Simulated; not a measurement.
# LiH2IO: structure types compared

2 trial structures of LiH2IO are relaxed, then compared.

Method: DFT PBE, scalar-relativistic, plane waves, PAW.

### 1 The starting structure

It takes space group Pmma (No. 51, orthorhombic). Conventional cell: a = 6.434 Å, b = 4.397 Å, c = 5.620 Å, α = 90.00°, β = 90.00°, γ = 90.00°. Li (site symmetry 2/m) is surrounded by 2 O at 2.11 Å. H (site symmetry m) has 1 O at 0.99 Å as nearest neighbours. I (site symmetry mm2) is surrounded by 2 H at 2.63 Å and 4 Li at 3.08 Å. O (site symmetry mm2) is surrounded by 2 H at 0.99 Å.

As a file:

```
Li H I O
1.0
     6.43450    0.00000    0.00000
     0.00000    4.39710    0.00000
     0.00000    0.00000    5.62025
Li H I O
2 4 2 2
Direct
  0.50000 0.50000 0.00000
  0.00000 0.50000 0.00000
  0.75000 0.67550 0.35283
  0.75000 0.32450 0.35283
  0.25000 0.67550 0.64717
  0.25000 0.32450 0.64717
  0.75000 0.00000 0.74545
  0.25000 0.00000 0.25455
  0.75000 0.50000 0.24296
  0.25000 0.50000 0.75704
```

This is candidate A: structure listed in a database for this formula (Pmma, No. 51).

### 2 Quick check of gap, pressure and forces (candidate A)

Input file input.yaml:

```yaml
crystal:
  lattice:
    - [6.434499, 0.0, 0.0]
    - [0.0, 4.397099, 0.0]
    - [0.0, 0.0, 5.620252]
  atoms:
    - { symbol: Li, position: [0.5, 0.5, 0.0] }
    - { symbol: Li, position: [0.0, 0.5, 0.0] }
    - { symbol: H, position: [0.75, 0.675496, 0.352828] }
    - { symbol: H, position: [0.75, 0.324504, 0.352828] }
    - { symbol: H, position: [0.25, 0.675496, 0.647172] }
    - { symbol: H, position: [0.25, 0.324504, 0.647172] }
    - { symbol: I, position: [0.75, 0.0, 0.745454] }
    - { symbol: I, position: [0.25, 0.0, 0.254546] }
    - { symbol: O, position: [0.75, 0.5, 0.242964] }
    - { symbol: O, position: [0.25, 0.5, 0.757036] }
basis:
  ecutwfc: 420
kpoints:
  mp_grid: { grid: [4, 4, 4] }
hamiltonian:
  xc: pbe
scf:
  occupations: { method: gaussian, width: 0.1 }
  lower_state_search: "off"
output:
  forces: true
  stress: true
  eigenvalues: true
```

Command:

```bash
$ dft run input.yaml --threads 1 --pin off --max-ram 2560MiB --backend cpu --events-out ev --progress --plain --runs-dir out
```

What it wrote (excerpt; [...] marks lines left out):

```text
[...]
SCF converged after 7 iterations
Free energy (F): -16639.955281 eV
[...]
E sigma→0 (E₀):  -16639.955281 eV
Fermi energy:    4.580643 eV
[...]
--- Forces (eV/Å), atoms counted from 1 ---
  atom   1  Li     0.00000000    -0.00000000     0.00000000
  atom   2  Li     0.00000000    -0.00000000     0.00000000
  atom   3  H      0.00000000    -0.03917031    -0.02142147
  atom   4  H     -0.00000000     0.03917031    -0.02142147
  atom   5  H      0.00000000    -0.03917031     0.02142147
  atom   6  H     -0.00000000     0.03917031     0.02142147
  atom   7  I      0.00000000     0.00000000     0.00853230
  atom   8  I     -0.00000000    -0.00000000    -0.00853230
[...]
--- Stress (GPa, compression-positive) ---
       -0.055700       0.000000       0.000000
        0.000000       0.011187       0.000000
        0.000000       0.000000      -0.194407
  P = ⅓ Tr σ = -0.0796 GPa (-0.796 kbar)
--- Band table (eV; the first three rows and the last of 27) ---
[...]
```

Wall time 10 s (1 thread of Arm Neoverse V1, shared host); peak memory 0.44 GiB.

Read-out: pressure -0.1 GPa, largest force 0.10 eV/Å, gap on this mesh 3.67 eV. By this gap the next run takes a mesh of 4×6×4 and a smearing of 0.02 eV.

(Part 1 of 4 ends here.)
